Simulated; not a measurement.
**ZnSe: stress in a strained cell**

Aim: deform ZnSe (equal xx and yy strain of -1 %) and compute stress, forces and field gradients with LAPW, PAW and all-electron datasets made for the crystal.

Computed with an electronic-structure code (DFT LDA, scalar-relativistic, unless a step's input says otherwise).

## (1) Starting point

It takes space group F-43m (No. 216, cubic). The conventional cell has a = 5.668 Å, b = 5.668 Å, c = 5.668 Å, α = 90.00°, β = 90.00°, γ = 90.00°. Zn (site symmetry -43m) has 4 Se at 2.45 Å as nearest neighbours. Around Se (site symmetry -43m) lie 4 Zn at 2.45 Å.

Coordinates:

```
Zn Se
1.0
     0.00000    2.83380    2.83380
     2.83380    0.00000    2.83380
     2.83380    2.83380    0.00000
Zn Se
1 1
Direct
  0.00000 0.00000 0.00000
  0.75000 0.75000 0.75000
```

Atoms are numbered in the order of the input: Zn1, Se2.

## (2) After the deformation

Space group F-43m before, I-4m2 after.

## (3) All-electron LAPW

File input.yaml:

```yaml
crystal:
  lattice:
    - [0.0, 2.805462, 2.8338]
    - [2.805462, 0.0, 2.8338]
    - [2.805462, 2.805462, 0.0]
  atoms:
    - { symbol: Zn, position: [0.0, 0.0, 0.0] }
    - { symbol: Se, position: [0.75, 0.75, 0.75] }
kpoints:
  mp_grid: { grid: [8, 8, 8] }
  band_path:
    path:
      - [0.0, 0.0, 0.0]
      - [0.5, 0.0, 0.5]
      - [0.75, 0.25, 0.5]
      - [0.5, 0.5, 0.5]
      - [0.0, 0.0, 0.0]
      - [0.5, 0.5, 0.0]
      - [0.6274875, 0.6274875, 0.254975]
      - [0.3725125, 0.3725125, 0.745025]
      - [0.0, 0.0, 0.0]
    npoints: 5
scf:
  occupations: { method: fermi_dirac, width: 0.03 }
hamiltonian:
  xc: lda
  pseudopotentials: { kind: all_electron, lapw: { basis_error: 0.00025 } }
output:
  forces: true
  stress: true
  eigenvalues: true
```

On the command line:

```console
> dft run input.yaml --threads 1 --pin off --max-ram 3072MiB --backend cpu --events-out ev --progress --plain --runs-dir out
```

The log of the run (excerpt; [...] marks lines left out):

```text
LAPW: plane waves up to 9.835 Å⁻¹, error target 2.5e-4 eV per atom; small_component_spin mean_spin; Zn in spheres of 1.234 Å, 20 of its electrons in bands, Dirac shells []; Se in spheres of 1.203 Å, 24 of its electrons in bands, Dirac shells []
[...]
Pseudopotentials: kind: all_electron
Pseudopotential: Zn, LAPW, valence charge 20, Koelling and Harmon's equation, gaussian nucleus
Pseudopotential: Se, LAPW, valence charge 24, Koelling and Harmon's equation, gaussian nucleus
Functional definition: SPW92
[...]
Crystal: 2 atoms, lattice volume = 44.608 Å³
Basis set: ecut = 368.5195551176273 eV, 725 PW (Γ), exchange–correlation at level 2
Bands: 27, of which v1, the nominal top of the filled ones, is band 22 counted from 1 (21 counted from 0)
Symmetry: 8 space group operations
Space group: I-4m2 (ITA 119), of the structure as read, at distance tolerance 3.5e-5 Å
k-points: 59 of 512 (time reversal used)
[...]
SCF iter   1: F=—  HF=-114841.958870 eV  |F-HF|=—  |Δ(HF+E_count)|=         —  Δρ=3.01e-2  dr2=6.40e-1  ethr=1.45e-3  ⟨swp⟩=2.0  Hψ=10070  notcnv=0
[...]
the basis was enlarged: its passes take 209.3 KiB over the memory plan, 1 of 1 planned eigensolver slots
[...]
SCF iter   7: F=-114841.648180 eV  HF=-114841.648180 eV  |F-HF|=3.08e-8  |Δ(HF+E_count)|=   1.23e-7  Δρ=5.44e-6  dr2=9.00e-9  ethr=1.93e-9  ⟨swp⟩=2.0  Hψ=4531  notcnv=0
[...]
the search or the solves at the SCF's close seem to have found levels that the self-consistency loop had missed (the run counts 1). By its estimate they hold under 1e-12 electrons; where the run keeps them, the occupations were computed again with them
NSCF: frozen V_eff on 41 k-points
SCF converged after 7 iterations
Free energy (F): -114841.648180 eV
[...]
E sigma→0 (E₀):  -114841.648180 eV
Fermi energy:    8.605345 eV
[...]
--- Forces (eV/Å), atoms counted from 1 ---
  atom   1  Zn     0.00000000     0.00000000     0.00000000
  atom   2  Se    -0.00000000     0.00000000     0.00000000
[...]
--- Stress (GPa, compression-positive) ---
       -2.067038      -0.000000      -0.000000
       -0.000000      -2.067038       0.000000
       -0.000000       0.000000      -2.471085
  P = ⅓ Tr σ = -2.2017 GPa (-22.017 kbar)
--- Band table (eV; the first three rows and the last of 59) ---
  k-point 0: bands = ["-198.2225", "-138.2605", "-138.2588", "-138.2588", "-116.4496", "-71.0835", "-71.0835", "-71.0810", "-39.0208", "-39.0208", "-39.0193", "-39.0162", "-39.0143", "-5.4205", "1.2967", "1.3010", "1.3010", "1.6770", "1.6795", "8.0041", "8.0428", "8.0428", "9.1424", [...]
[...]
```

It took 32 s on 1 thread of Intel Xeon Platinum 8375C at 2.90GHz (Ice Lake), shared host; peak memory 0.46 GiB.

In short: pressure -2.20 GPa; gap 1.10 eV, direct at Γ.

## (4) Frozen-core PAW

File input.yaml:

```yaml
crystal:
  lattice:
    - [0.0, 2.805462, 2.8338]
    - [2.805462, 0.0, 2.8338]
    - [2.805462, 2.805462, 0.0]
  atoms:
    - { symbol: Zn, position: [0.0, 0.0, 0.0] }
    - { symbol: Se, position: [0.75, 0.75, 0.75] }
kpoints:
  mp_grid: { grid: [8, 8, 8] }
scf:
  occupations: { method: fermi_dirac, width: 0.03 }
hamiltonian:
  xc: lda
  pseudopotentials: { kind: paw }
output:
  forces: true
  stress: true
  eigenvalues: true
  efg: { contact_densities: true }
```

On the command line:

```console
> dft run input.yaml --threads 1 --pin off --max-ram 3072MiB --backend cpu --events-out ev --progress --plain --runs-dir out
```

The log of the run (excerpt; [...] marks lines left out):

```text
[...]
Pseudopotentials: kind: paw
Pseudopotential: Zn, paw, valence charge 12, recommended cutoff 420 eV (normal)
Pseudopotential: Se, paw, valence charge 16, recommended cutoff 420 eV (normal)
[... 1 set-up line as earlier in the session ...]
[...]
Crystal: 2 atoms, lattice volume = 44.608 Å³
Basis set: ecut = 420 eV, 893 PW (Γ)
Bands: 18, of which v1, the nominal top of the filled ones, is band 14 counted from 1 (13 counted from 0)
[... 2 set-up lines as earlier in the session ...]
k-points: 59 of 512 (time reversal used)
[...]
SCF iter   1: F=—  HF=-8630.841921 eV  |F-HF|=—  |Δ(HF+E_count)|=         —  Δρ=5.37e-3  dr2=7.57e-3  ethr=1.77e-3  ⟨swp⟩=5.9  Hψ=5507  notcnv=0
[...]
  atom   1  Zn    -0.00000000    -0.00000000     0.00000000
  atom   2  Se     0.00000000    -0.00000000    -0.00000000
[...]
--- Stress (GPa, compression-positive) ---
       -2.085287      -0.000000       0.000000
       -0.000000      -2.085287       0.000000
        0.000000       0.000000      -2.490048
  P = ⅓ Tr σ = -2.2202 GPa (-22.202 kbar)
--- PAW observables at the nuclei: V_zz in 10²¹ V/m², potentials from the cell's mean, atoms counted from 1 ---
  atom   1  Zn V_zz =    -0.177791   η = 0.0000   by run symmetry: allowed
            electrostatic potential = -3942.097228 V   contact ρ = 165745.045049 e/Å³
  atom   2  Se V_zz =    +0.437006   η = 0.0000   by run symmetry: allowed
            electrostatic potential = -4709.619989 V   contact ρ = 261618.583194 e/Å³
--- Band table (eV; the first three rows and the last of 59) ---
  k-point 0: bands = ["-40.3602", "-40.3602", "-40.3586", "-40.3558", "-40.3537", "-6.7186", "-0.0033", "0.0012", "0.0012", "0.3768", "0.3791", "6.7060", "6.7447", "6.7447", "7.8441", "12.4421", "12.4421", "12.4466"]
[...]
```

Wall time 4.4 s (1 thread of Intel Xeon Platinum 8375C at 2.90GHz (Ice Lake), shared host); peak memory 0.44 GiB.

Result: pressure -2.22 GPa; gap on the k mesh 1.10 eV; Vzz Zn1 -0.18 (η = 0.00), Se2 0.44 (η = 0.00) (10²¹ V/m²).

## (5) All-electron PAW on datasets made for the crystal

input.yaml: that of step 4 with these lines changed.

```diff
@@ -14,3 +14,3 @@
   xc: lda
-  pseudopotentials: { kind: paw }
+  pseudopotentials: { kind: all_electron, datasets: crystal }
 output:
```

On the command line:

```console
> dft run input.yaml --threads 1 --pin off --max-ram 3072MiB --backend cpu --events-out ev --progress --plain --runs-dir out
```

The log of the run (excerpt; [...] marks lines left out):

```text
[...]
[... 1 set-up line as earlier in the session ...]
Pseudopotential: Zn, paw, valence charge 12, recommended cutoff 220 eV (normal), Koelling and Harmon's equation, gaussian nucleus
Pseudopotential: Se, paw, valence charge 16, recommended cutoff 220 eV (normal), Koelling and Harmon's equation, gaussian nucleus
[... 1 set-up line as earlier in the session ...]
[...]
Crystal: 2 atoms, lattice volume = 44.608 Å³
Basis set: ecut = 220 eV, 331 PW (Γ)
Bands: 13, of which v1, the nominal top of the filled ones, is band 9 counted from 1 (8 counted from 0)
[... 2 set-up lines as earlier in the session ...]
k-points: 59 of 512 (time reversal used)
[...]
SCF iter   1: F=—  HF=-114841.943857 eV  |F-HF|=—  |Δ(HF+E_count)|=         —  Δρ=3.41e-2  dr2=7.96e-1  ethr=4.55e-3  ⟨swp⟩=3.1  Hψ=4479  notcnv=0
[...]
  atom   1  Zn    -0.00000000     0.00000000     0.00000000
  atom   2  Se     0.00000000     0.00000000     0.00000000
[...]
--- Stress (GPa, compression-positive) ---
       -2.067254       0.000000      -0.000000
        0.000000      -2.067254       0.000000
       -0.000000       0.000000      -2.471596
  P = ⅓ Tr σ = -2.2020 GPa (-22.020 kbar)
  It holds what live shells' own plane waves past their cutoff add
--- PAW observables at the nuclei: V_zz in 10²¹ V/m², potentials from the cell's mean, atoms counted from 1 ---
  atom   1  Zn V_zz =    -0.168591   η = 0.0000   by run symmetry: allowed
            electrostatic potential = -3938.634410 V   contact ρ = 165813.551861 e/Å³
  atom   2  Se V_zz =    +0.446974   η = 0.0000   by run symmetry: allowed
            electrostatic potential = -4706.103270 V   contact ρ = 261684.319196 e/Å³
--- Band table (eV; the first three rows and the last of 59) ---
  k-point 0: bands = ["-5.4205", "1.2971", "1.3014", "1.3014", "1.6774", "1.6800", "8.0042", "8.0428", "8.0428", "9.1424", "13.7411"]
[...]
```

Run time: 10 s. Hardware: 1 thread of Intel Xeon Platinum 8375C at 2.90GHz (Ice Lake), shared host; peak memory 0.63 GiB.

This run gives: pressure -2.20 GPa; gap on the k mesh 1.10 eV; Vzz Zn1 -0.17 (η = 0.00), Se2 0.45 (η = 0.00) (10²¹ V/m²).

## (6) Stress and forces compared

Stress (GPa, compression positive):

```csv
method,xx,yy,zz,yz,xz,xy
LAPW,-2.07,-2.07,-2.47,0.00,0.00,0.00
PAW,-2.09,-2.09,-2.49,0.00,0.00,0.00
crystal datasets,-2.07,-2.07,-2.47,0.00,0.00,0.00
```

| method | pressure (GPa) | gap on the k mesh (eV) | Vzz Zn1 (10²¹ V/m²) | Vzz Se2 (10²¹ V/m²) | SCF cycles, all passes |
| --- | --- | --- | --- | --- | --- |
| LAPW | -2.20 | 1.10 | – | – | 7 |
| PAW | -2.22 | 1.10 | -0.18 | 0.44 | 6 |
| crystal datasets | -2.20 | 1.10 | -0.17 | 0.45 | 9 |

## (7) Results

| quantity | value |
| --- | --- |
| pressure | LAPW -2.20, PAW -2.22, crystal datasets -2.20 GPa |
| largest shear or deviatoric stress (LAPW) | 0.27 GPa |

In words: The largest part of the stress beyond the pressure is 0.27 GPa in size, in the zz component; the atoms are carried along and not relaxed. No run of the undeformed cell stands beside it, so the pressure holds what the given cell had before the change. PAW: stress within 0.02 GPa of LAPW. Crystal datasets: stress within 0.01 GPa of LAPW.
